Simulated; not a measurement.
# CHFGa (quartet): PBE, r2SCAN, PBE0, B3LYP, wB97M-V, B2PLYP over vertical spin and charge gaps, cc-pVTZ, part 2 of 3

Gaussian basis; cc-pVTZ, all electrons in the functionals, frozen cores in the correlation of double hybrids and RPA. Earlier steps stand in the parts before.

### Step 16. PBE0, charge 1, quintet

in.yaml reads:

```yaml
crystal:
  periodic: [false, false, false]
  atoms:
    - {symbol: C, position_ang: [0.000000, -0.853315, 1.664130]}
    - {symbol: Ga, position_ang: [0.000000, 0.280570, 0.099192]}
    - {symbol: F, position_ang: [0.000000, -0.587217, -1.420473]}
    - {symbol: H, position_ang: [0.000000, 1.828378, 0.082706]}
basis:
  gaussian: {orbitals: cc-pVTZ}
total_charge: 1
magnetization: {spin_polarized: true, initial_magnetization: 4}
hamiltonian: {xc: {name: PBE0}}
output: {orbitals: {seedname: orbitals}}
```

On the command line:

```bash
$ dft run in.yaml --threads 2 --pin off --events-out ev --progress --plain --max-ram 16896MiB --backend cuda --devices 0, --max-vram 18GiB
```

Log, cut to the lines that bear on the results:

```text
Functional definition: PBE0
  name "PBE0"
  cite "Adamo & Barone, J. Chem. Phys. 110, 6158 (1999) doi:10.1063/1.478522"
  cite "Perdew, Burke & Ernzerhof, Phys. Rev. Lett. 77, 3865 (1996) doi:10.1103/PhysRevLett.77.3865"
  parent pbe
[...]
779 factors; their error is unknown
[...]
mean field -56122.34474997 eV, -2062.4581284698 hartree, gradient 1.2e-5 eV, S^2 6.016340; 3 other end points of the search recorded, 0 dependent functions left out
reference -56122.34478059 eV, -2062.4581295949 hartree; 25, 21 occupied and 92, 96 virtual orbitals, 779 factors
Total energy: -56122.34478059 eV, -2062.4581295949 hartree
```

Run time: 2.7 s. Hardware: 1 × H100 (card shared with other runs) with 2 threads of AMD EPYC 7R13, shared host; peak host memory 0.81 GiB.

From the report: ⟨S²⟩ of the determinant 6.016 (pure quintet: 6.00).

From charge 0, quartet: +1222.6 kJ/mol.

### Step 17. B3LYP, charge 0, quartet

in.yaml: that of step 16 with these lines changed.

```diff
@@ -9,5 +9,3 @@
   gaussian: {orbitals: cc-pVTZ}
-total_charge: 1
-magnetization: {spin_polarized: true, initial_magnetization: 4}
-hamiltonian: {xc: {name: PBE0}}
-output: {orbitals: {seedname: orbitals}}
+magnetization: {spin_polarized: true, initial_magnetization: 3}
+hamiltonian: {xc: {name: B3LYP}}
```

The command is unchanged.

Log, cut to the lines that bear on the results:

```text
Functional definition: B3LYP
  name "B3LYP"
  cite "Stephens, Devlin, Chabalowski & Frisch, J. Phys. Chem. 98, 11623 (1994) doi:10.1021/j100096a001"
  cite "Becke, Phys. Rev. A 38, 3098 (1988) doi:10.1103/PhysRevA.38.3098"
  cite "Lee, Yang & Parr, Phys. Rev. B 37, 785 (1988) doi:10.1103/PhysRevB.37.785"
  cite "Vosko, Wilk & Nusair, Can. J. Phys. 58, 1200 (1980) doi:10.1139/p80-159"
[...]
762 factors; their error is unknown
[...]
mean field -56147.14603614 eV, -2063.3695589258 hartree, gradient 2.6e-5 eV, S^2 3.753439; 0 other end points of the search recorded, 0 dependent functions left out
reference -56147.14626026 eV, -2063.3695671620 hartree; 25, 22 occupied and 92, 95 virtual orbitals, 762 factors
Total energy: -56147.14626026 eV, -2063.3695671620 hartree
```

Wall time 2.1 s (1 × H100 (card shared with other runs) with 2 threads of AMD EPYC 7R13, shared host); peak host memory 0.81 GiB.

From the report: ⟨S²⟩ of the determinant 3.753 (pure quartet: 3.75).

### Step 18. B3LYP, charge 0, doublet

in.yaml: that of step 17 with these lines changed.

```diff
@@ -9,3 +9,3 @@
   gaussian: {orbitals: cc-pVTZ}
-magnetization: {spin_polarized: true, initial_magnetization: 3}
+magnetization: {spin_polarized: true, initial_magnetization: 1}
 hamiltonian: {xc: {name: B3LYP}}
```

Launched as before.

Log, cut to the lines that bear on the results:

```text
Functional definition: B3LYP
  name "B3LYP"
  cite "Stephens, Devlin, Chabalowski & Frisch, J. Phys. Chem. 98, 11623 (1994) doi:10.1021/j100096a001"
  cite "Becke, Phys. Rev. A 38, 3098 (1988) doi:10.1103/PhysRevA.38.3098"
  cite "Lee, Yang & Parr, Phys. Rev. B 37, 785 (1988) doi:10.1103/PhysRevB.37.785"
  cite "Vosko, Wilk & Nusair, Can. J. Phys. 58, 1200 (1980) doi:10.1139/p80-159"
[...]
762 factors; their error is unknown
[...]
mean field -56147.02118719 eV, -2063.3649708114 hartree, gradient 1.0e-5 eV, S^2 1.320395; 4 other end points of the search recorded, 0 dependent functions left out
reference -56147.02140562 eV, -2063.3649788383 hartree; 24, 23 occupied and 93, 94 virtual orbitals, 762 factors
Total energy: -56147.02140562 eV, -2063.3649788383 hartree
```

Wall time 2.8 s (1 × H100 (card shared with other runs) with 2 threads of AMD EPYC 7R13, shared host); peak host memory 0.82 GiB.

From the report: ⟨S²⟩ of the determinant 1.320 (pure doublet: 0.75). The determinant of B3LYP (⟨S²⟩ 1.32) is far from a pure spin state, so its energy mixes those of several spin states; that is harmless only where they are near-degenerate.

From charge 0, quartet: +12.0 kJ/mol.

### Step 19. B3LYP, charge 0, sextet

in.yaml: that of step 18 with these lines changed.

```diff
@@ -9,3 +9,3 @@
   gaussian: {orbitals: cc-pVTZ}
-magnetization: {spin_polarized: true, initial_magnetization: 1}
+magnetization: {spin_polarized: true, initial_magnetization: 5}
 hamiltonian: {xc: {name: B3LYP}}
```

Same command.

Log, cut to the lines that bear on the results:

```text
Functional definition: B3LYP
  name "B3LYP"
  cite "Stephens, Devlin, Chabalowski & Frisch, J. Phys. Chem. 98, 11623 (1994) doi:10.1021/j100096a001"
  cite "Becke, Phys. Rev. A 38, 3098 (1988) doi:10.1103/PhysRevA.38.3098"
  cite "Lee, Yang & Parr, Phys. Rev. B 37, 785 (1988) doi:10.1103/PhysRevB.37.785"
  cite "Vosko, Wilk & Nusair, Can. J. Phys. 58, 1200 (1980) doi:10.1139/p80-159"
[...]
762 factors; their error is unknown
[...]
mean field -56140.01711672 eV, -2063.1075759691 hartree, gradient 1.0e-5 eV, S^2 8.759752; 5 other end points of the search recorded, 0 dependent functions left out
reference -56140.01734473 eV, -2063.1075843483 hartree; 26, 21 occupied and 91, 96 virtual orbitals, 762 factors
Total energy: -56140.01734473 eV, -2063.1075843483 hartree
```

Run time: 6 s. Hardware: 1 × H100 (card shared with other runs) with 2 threads of AMD EPYC 7R13, shared host; peak host memory 0.81 GiB.

From the report: ⟨S²⟩ of the determinant 8.760 (pure sextet: 8.75).

From charge 0, quartet: +687.8 kJ/mol.

### Step 20. B3LYP, charge 1, triplet

in.yaml: that of step 19 with these lines changed.

```diff
@@ -9,3 +9,4 @@
   gaussian: {orbitals: cc-pVTZ}
-magnetization: {spin_polarized: true, initial_magnetization: 5}
+total_charge: 1
+magnetization: {spin_polarized: true, initial_magnetization: 2}
 hamiltonian: {xc: {name: B3LYP}}
```

Launched as before.

Log, cut to the lines that bear on the results:

```text
Functional definition: B3LYP
  name "B3LYP"
  cite "Stephens, Devlin, Chabalowski & Frisch, J. Phys. Chem. 98, 11623 (1994) doi:10.1021/j100096a001"
  cite "Becke, Phys. Rev. A 38, 3098 (1988) doi:10.1103/PhysRevA.38.3098"
  cite "Lee, Yang & Parr, Phys. Rev. B 37, 785 (1988) doi:10.1103/PhysRevB.37.785"
  cite "Vosko, Wilk & Nusair, Can. J. Phys. 58, 1200 (1980) doi:10.1139/p80-159"
[...]
762 factors; their error is unknown
[...]
mean field -56137.02335214 eV, -2062.9975571502 hartree, gradient 1.5e-5 eV, S^2 2.006018; 3 other end points of the search recorded, 0 dependent functions left out
reference -56137.02356706 eV, -2062.9975650484 hartree; 24, 22 occupied and 93, 95 virtual orbitals, 762 factors
Total energy: -56137.02356706 eV, -2062.9975650484 hartree
```

It took 1.6 s on 1 × H100 (card shared with other runs) with 2 threads of AMD EPYC 7R13, shared host; peak host memory 0.82 GiB.

From the report: ⟨S²⟩ of the determinant 2.006 (pure triplet: 2.00).

From charge 0, quartet: +976.7 kJ/mol.

### Step 21. B3LYP, charge 1, quintet

in.yaml: that of step 20 with these lines changed.

```diff
@@ -10,3 +10,3 @@
 total_charge: 1
-magnetization: {spin_polarized: true, initial_magnetization: 2}
+magnetization: {spin_polarized: true, initial_magnetization: 4}
 hamiltonian: {xc: {name: B3LYP}}
```

The command is unchanged.

Log, cut to the lines that bear on the results:

```text
Functional definition: B3LYP
  name "B3LYP"
  cite "Stephens, Devlin, Chabalowski & Frisch, J. Phys. Chem. 98, 11623 (1994) doi:10.1021/j100096a001"
  cite "Becke, Phys. Rev. A 38, 3098 (1988) doi:10.1103/PhysRevA.38.3098"
  cite "Lee, Yang & Parr, Phys. Rev. B 37, 785 (1988) doi:10.1103/PhysRevB.37.785"
  cite "Vosko, Wilk & Nusair, Can. J. Phys. 58, 1200 (1980) doi:10.1139/p80-159"
[...]
762 factors; their error is unknown
[...]
mean field -56134.39321187 eV, -2062.9009012779 hartree, gradient 2.4e-5 eV, S^2 6.014363; 3 other end points of the search recorded, 0 dependent functions left out
reference -56134.39343064 eV, -2062.9009093174 hartree; 25, 21 occupied and 92, 96 virtual orbitals, 762 factors
Total energy: -56134.39343064 eV, -2062.9009093174 hartree
```

Wall time 2.2 s (1 × H100 (card shared with other runs) with 2 threads of AMD EPYC 7R13, shared host); peak host memory 0.81 GiB.

From the report: ⟨S²⟩ of the determinant 6.014 (pure quintet: 6.00).

From charge 0, quartet: +1230.5 kJ/mol.

### Step 22. wB97M-V, charge 0, quartet

in.yaml: that of step 21 with these lines changed.

```diff
@@ -9,4 +9,4 @@
   gaussian: {orbitals: cc-pVTZ}
-total_charge: 1
-magnetization: {spin_polarized: true, initial_magnetization: 4}
-hamiltonian: {xc: {name: B3LYP}}
+magnetization: {spin_polarized: true, initial_magnetization: 3}
+hamiltonian: {xc: {name: wB97M-V}}
+output: {forces: true, orbitals: {seedname: orbitals}}
```

Launched as before.

Log:

```text
Functional definition: wB97M-V
  name "wB97M-V"
  cite "Mardirossian & Head-Gordon, J. Chem. Phys. 144, 214110 (2016) doi:10.1063/1.4952647"
  cite "Becke, J. Chem. Phys. 107, 8554 (1997) doi:10.1063/1.475007"
  cite "Vydrov & Van Voorhis, J. Chem. Phys. 133, 244103 (2010) doi:10.1063/1.3521275"
  # Of w^i u^j: cxij and so on, Table III.
  parameter omega = 0.3/bohr
  parameter cx = 0.15
  parameter cx01 = 1.007
  parameter cx10 = 0.259
  parameter css00 = 0.443
  parameter css04 = -1.437
  parameter css10 = -4.535
  parameter css20 = -3.390
  parameter css43 = 4.278
  parameter cos00 = 1.000
  parameter cos10 = 1.358
  parameter cos20 = 2.924
  parameter cos21 = -8.812
  parameter cos60 = -1.390
  parameter cos61 = 9.142
  parameter b = 6.0
  parameter c = 0.01
  gx(w, u) = 1 - cx + cx01*u + cx10*w
  gss(w, u) = css00 + css04*u^4 + css10*w + css20*w^2 + css43*w^4*u^3
  gos(w, u) = cos00 + cos10*w + (cos20 + cos21*u)*w^2 + (cos60 + cos61*u)*w^6
  exchange = spin_sum(e_x_unif_sr(omega)*gx(b97_w, b97_u_x)) + cx*exact_x_sr(omega) + exact_x_lr(omega)
  correlation = spin_sum(e_c_pw_mod_same_spin*gss(b97_w, b97_u_same))
      + integral(e_c_pw_mod_opposite_spin*gos(b97_w_opposite, b97_u_opposite)) + vv10(b, c)
750 factors; their error is unknown
168 factors; integrals over basis functions are off by at most 8.2e-6 eV
mean field evaluation 1: about -56138.8609 eV, gradient 2.8e1 eV
mean field evaluation 2: about -56137.8008 eV, gradient 3.8e1 eV
mean field evaluation 4: about -56141.7309 eV, gradient 1.6e0 eV
mean field evaluation 8: about -56141.8778 eV, gradient 1.1e-1 eV
mean field evaluation 16: about -56141.8781 eV, gradient 1.8e-4 eV
mean field -56141.87805158 eV, -2063.1759640637 hartree, gradient 4.4e-5 eV, S^2 3.752740; 0 other end points of the search recorded, 0 dependent functions left out
the calculation of the forces begins
reference -56141.87809679 eV, -2063.1759657252 hartree; 25, 22 occupied and 92, 95 virtual orbitals, 750 factors
Total energy: -56141.87809679 eV, -2063.1759657252 hartree
Atom 0 at     0.000000    -0.853315     1.664130 Å, force     0.000000    -0.057384     0.071095 eV/Å
Atom 1 at     0.000000     0.280570     0.099192 Å, force    -0.000000     0.242454    -0.092797 eV/Å
Atom 2 at     0.000000    -0.587217    -1.420473 Å, force     0.000000    -0.023403     0.001882 eV/Å
Atom 3 at     0.000000     1.828378     0.082706 Å, force     0.000000    -0.161667     0.019820 eV/Å
Dipole moment:     0.000000     0.360037     0.187584 e Å
```

Wall time 4.7 s (1 × H100 (card shared with other runs) with 2 threads of AMD EPYC 7R13, shared host); peak host memory 0.89 GiB.

From the report: ⟨S²⟩ of the determinant 3.753 (pure quartet: 3.75).

### Step 23. wB97M-V, charge 0, doublet

in.yaml: that of step 22 with these lines changed.

```diff
@@ -9,3 +9,3 @@
   gaussian: {orbitals: cc-pVTZ}
-magnetization: {spin_polarized: true, initial_magnetization: 3}
+magnetization: {spin_polarized: true, initial_magnetization: 1}
 hamiltonian: {xc: {name: wB97M-V}}
```

Same command.

Log:

```text
Functional definition: wB97M-V
  name "wB97M-V"
  cite "Mardirossian & Head-Gordon, J. Chem. Phys. 144, 214110 (2016) doi:10.1063/1.4952647"
  cite "Becke, J. Chem. Phys. 107, 8554 (1997) doi:10.1063/1.475007"
  cite "Vydrov & Van Voorhis, J. Chem. Phys. 133, 244103 (2010) doi:10.1063/1.3521275"
  # Of w^i u^j: cxij and so on, Table III.
  parameter omega = 0.3/bohr
  parameter cx = 0.15
  parameter cx01 = 1.007
  parameter cx10 = 0.259
  parameter css00 = 0.443
  parameter css04 = -1.437
  parameter css10 = -4.535
  parameter css20 = -3.390
  parameter css43 = 4.278
  parameter cos00 = 1.000
  parameter cos10 = 1.358
  parameter cos20 = 2.924
  parameter cos21 = -8.812
  parameter cos60 = -1.390
  parameter cos61 = 9.142
  parameter b = 6.0
  parameter c = 0.01
  gx(w, u) = 1 - cx + cx01*u + cx10*w
  gss(w, u) = css00 + css04*u^4 + css10*w + css20*w^2 + css43*w^4*u^3
  gos(w, u) = cos00 + cos10*w + (cos20 + cos21*u)*w^2 + (cos60 + cos61*u)*w^6
  exchange = spin_sum(e_x_unif_sr(omega)*gx(b97_w, b97_u_x)) + cx*exact_x_sr(omega) + exact_x_lr(omega)
  correlation = spin_sum(e_c_pw_mod_same_spin*gss(b97_w, b97_u_same))
      + integral(e_c_pw_mod_opposite_spin*gos(b97_w_opposite, b97_u_opposite)) + vv10(b, c)
750 factors; their error is unknown
168 factors; integrals over basis functions are off by at most 8.2e-6 eV
mean field evaluation 1: about -56138.7088 eV, gradient 2.9e1 eV
mean field evaluation 2: about -56137.1792 eV, gradient 4.0e1 eV
mean field evaluation 4: about -56141.4119 eV, gradient 1.3e0 eV
mean field evaluation 8: about -56141.4247 eV, gradient 1.2e-1 eV
mean field evaluation 16: about -56141.5349 eV, gradient 1.4e-2 eV
mean field evaluation 32: about -56141.3586 eV, gradient 2.2e0 eV
mean field -56141.54911202 eV, -2063.1638757578 hartree, gradient 4.5e-6 eV, S^2 0.977836; 4 other end points of the search recorded, 0 dependent functions left out
the calculation of the forces begins
reference -56141.54915743 eV, -2063.1638774269 hartree; 24, 23 occupied and 93, 94 virtual orbitals, 750 factors
Total energy: -56141.54915743 eV, -2063.1638774269 hartree
Atom 0 at     0.000000    -0.853315     1.664130 Å, force     0.000000    -0.664454     0.847703 eV/Å
Atom 1 at     0.000000     0.280570     0.099192 Å, force    -0.000000     0.756438    -0.562485 eV/Å
Atom 2 at     0.000000    -0.587217    -1.420473 Å, force     0.000000    -0.079102    -0.200055 eV/Å
Atom 3 at     0.000000     1.828378     0.082706 Å, force     0.000000    -0.012882    -0.085163 eV/Å
Dipole moment:     0.000000     0.339172     0.163978 e Å
```

Wall time 4.5 s (1 × H100 (card shared with other runs) with 2 threads of AMD EPYC 7R13, shared host); peak host memory 0.91 GiB.

From the report: ⟨S²⟩ of the determinant 0.978 (pure doublet: 0.75).

From charge 0, quartet: +31.7 kJ/mol.

### Step 24. wB97M-V, charge 0, sextet

in.yaml: that of step 23 with these lines changed.

```diff
@@ -9,4 +9,4 @@
   gaussian: {orbitals: cc-pVTZ}
-magnetization: {spin_polarized: true, initial_magnetization: 1}
+magnetization: {spin_polarized: true, initial_magnetization: 5}
 hamiltonian: {xc: {name: wB97M-V}}
-output: {forces: true, orbitals: {seedname: orbitals}}
+output: {orbitals: {seedname: orbitals}}
```

The command is unchanged.

Log, cut to the lines that bear on the results:

```text
Functional definition: wB97M-V
  name "wB97M-V"
  cite "Mardirossian & Head-Gordon, J. Chem. Phys. 144, 214110 (2016) doi:10.1063/1.4952647"
  cite "Becke, J. Chem. Phys. 107, 8554 (1997) doi:10.1063/1.475007"
  cite "Vydrov & Van Voorhis, J. Chem. Phys. 133, 244103 (2010) doi:10.1063/1.3521275"
  # Of w^i u^j: cxij and so on, Table III.
[...]
  gx(w, u) = 1 - cx + cx01*u + cx10*w
[...]
      + integral(e_c_pw_mod_opposite_spin*gos(b97_w_opposite, b97_u_opposite)) + vv10(b, c)
750 factors; their error is unknown
168 factors; integrals over basis functions are off by at most 8.2e-6 eV
[...]
mean field -56134.45936661 eV, -2062.9033324196 hartree, gradient 2.8e-5 eV, S^2 8.759322; 4 other end points of the search recorded, 0 dependent functions left out
reference -56134.45940910 eV, -2062.9033339812 hartree; 26, 21 occupied and 91, 96 virtual orbitals, 750 factors
Total energy: -56134.45940910 eV, -2062.9033339812 hartree
```

Run time: 4.4 s. Hardware: 1 × H100 (card shared with other runs) with 2 threads of AMD EPYC 7R13, shared host; peak host memory 0.91 GiB.

From the report: ⟨S²⟩ of the determinant 8.759 (pure sextet: 8.75).

From charge 0, quartet: +715.8 kJ/mol.

### Step 25. wB97M-V, charge 1, triplet

in.yaml: that of step 24 with these lines changed.

```diff
@@ -9,3 +9,4 @@
   gaussian: {orbitals: cc-pVTZ}
-magnetization: {spin_polarized: true, initial_magnetization: 5}
+total_charge: 1
+magnetization: {spin_polarized: true, initial_magnetization: 2}
 hamiltonian: {xc: {name: wB97M-V}}
```

Launched as before.

Log, cut to the lines that bear on the results:

```text
Functional definition: wB97M-V
  name "wB97M-V"
  cite "Mardirossian & Head-Gordon, J. Chem. Phys. 144, 214110 (2016) doi:10.1063/1.4952647"
  cite "Becke, J. Chem. Phys. 107, 8554 (1997) doi:10.1063/1.475007"
  cite "Vydrov & Van Voorhis, J. Chem. Phys. 133, 244103 (2010) doi:10.1063/1.3521275"
  # Of w^i u^j: cxij and so on, Table III.
[...]
  gx(w, u) = 1 - cx + cx01*u + cx10*w
[...]
      + integral(e_c_pw_mod_opposite_spin*gos(b97_w_opposite, b97_u_opposite)) + vv10(b, c)
750 factors; their error is unknown
168 factors; integrals over basis functions are off by at most 8.2e-6 eV
[...]
mean field -56131.70532908 eV, -2062.8021234073 hartree, gradient 1.6e-5 eV, S^2 2.005002; 3 other end points of the search recorded, 0 dependent functions left out
reference -56131.70537477 eV, -2062.8021250863 hartree; 24, 22 occupied and 93, 95 virtual orbitals, 750 factors
Total energy: -56131.70537477 eV, -2062.8021250863 hartree
```

Wall time 3.6 s (1 × H100 (card shared with other runs) with 2 threads of AMD EPYC 7R13, shared host); peak host memory 0.91 GiB.

From the report: ⟨S²⟩ of the determinant 2.005 (pure triplet: 2.00).

From charge 0, quartet: +981.5 kJ/mol.

### Step 26. wB97M-V, charge 1, quintet

in.yaml: that of step 25 with these lines changed.

```diff
@@ -10,3 +10,3 @@
 total_charge: 1
-magnetization: {spin_polarized: true, initial_magnetization: 2}
+magnetization: {spin_polarized: true, initial_magnetization: 4}
 hamiltonian: {xc: {name: wB97M-V}}
```

Launched as before.

Log, cut to the lines that bear on the results:

```text
Functional definition: wB97M-V
  name "wB97M-V"
  cite "Mardirossian & Head-Gordon, J. Chem. Phys. 144, 214110 (2016) doi:10.1063/1.4952647"
  cite "Becke, J. Chem. Phys. 107, 8554 (1997) doi:10.1063/1.475007"
  cite "Vydrov & Van Voorhis, J. Chem. Phys. 133, 244103 (2010) doi:10.1063/1.3521275"
  # Of w^i u^j: cxij and so on, Table III.
[...]
  gx(w, u) = 1 - cx + cx01*u + cx10*w
[...]
      + integral(e_c_pw_mod_opposite_spin*gos(b97_w_opposite, b97_u_opposite)) + vv10(b, c)
750 factors; their error is unknown
168 factors; integrals over basis functions are off by at most 8.2e-6 eV
[...]
mean field -56128.88794948 eV, -2062.6985866165 hartree, gradient 1.8e-5 eV, S^2 6.018059; 3 other end points of the search recorded, 0 dependent functions left out
reference -56128.88799398 eV, -2062.6985882522 hartree; 25, 21 occupied and 92, 96 virtual orbitals, 750 factors
Total energy: -56128.88799398 eV, -2062.6985882522 hartree
```

Wall time 5.5 s (1 × H100 (card shared with other runs) with 2 threads of AMD EPYC 7R13, shared host); peak host memory 0.88 GiB.

From the report: ⟨S²⟩ of the determinant 6.018 (pure quintet: 6.00).

From charge 0, quartet: +1253.4 kJ/mol.

### Step 27. B2PLYP, charge 0, quartet

in.yaml: that of step 26 with these lines changed.

```diff
@@ -9,5 +9,4 @@
   gaussian: {orbitals: cc-pVTZ}
-total_charge: 1
-magnetization: {spin_polarized: true, initial_magnetization: 4}
-hamiltonian: {xc: {name: wB97M-V}}
-output: {orbitals: {seedname: orbitals}}
+magnetization: {spin_polarized: true, initial_magnetization: 3}
+hamiltonian: {xc: {name: B2PLYP}}
+correlation: {electrons: outside_noble_gas}
```

Launched as before.

Log, cut to the lines that bear on the results:

```text
Functional definition: B2PLYP
  name "B2PLYP"
  cite "Grimme, J. Chem. Phys. 124, 034108 (2006) doi:10.1063/1.2148954"
  cite "Becke, Phys. Rev. A 38, 3098 (1988) doi:10.1103/PhysRevA.38.3098"
  cite "Lee, Yang & Parr, Phys. Rev. B 37, 785 (1988) doi:10.1103/PhysRevB.37.785"
[...]
730 factors; integrals over basis functions are off by at most 1.6e-3 eV
[...]
mean field -56128.67557416 eV, -2062.6907819678 hartree, gradient 6.0e-6 eV, S^2 3.754041; 0 other end points of the search recorded, 0 dependent functions left out
16 core orbitals not correlated, not the lowest: weight in the atoms' cores, before any rotation towards them, 0.952 or more for the frozen orbitals, at most 0.042 for the correlated occupied ones
reference -56128.67571443 eV, -2062.6907871223 hartree; 9, 6 occupied and 92, 95 virtual orbitals, 730 factors
second order -13.27127204 eV of doubles, -0.00000000 eV of singles
Total energy: -56132.25895788 eV, -2062.8224688903 hartree
```

It took 2.3 s on 1 × H100 (card shared with other runs) with 2 threads of AMD EPYC 7R13, shared host; peak host memory 0.8 GiB.

From the report: ⟨S²⟩ of the determinant 3.754 (pure quartet: 3.75).

(Part 2 of 3 ends here.)
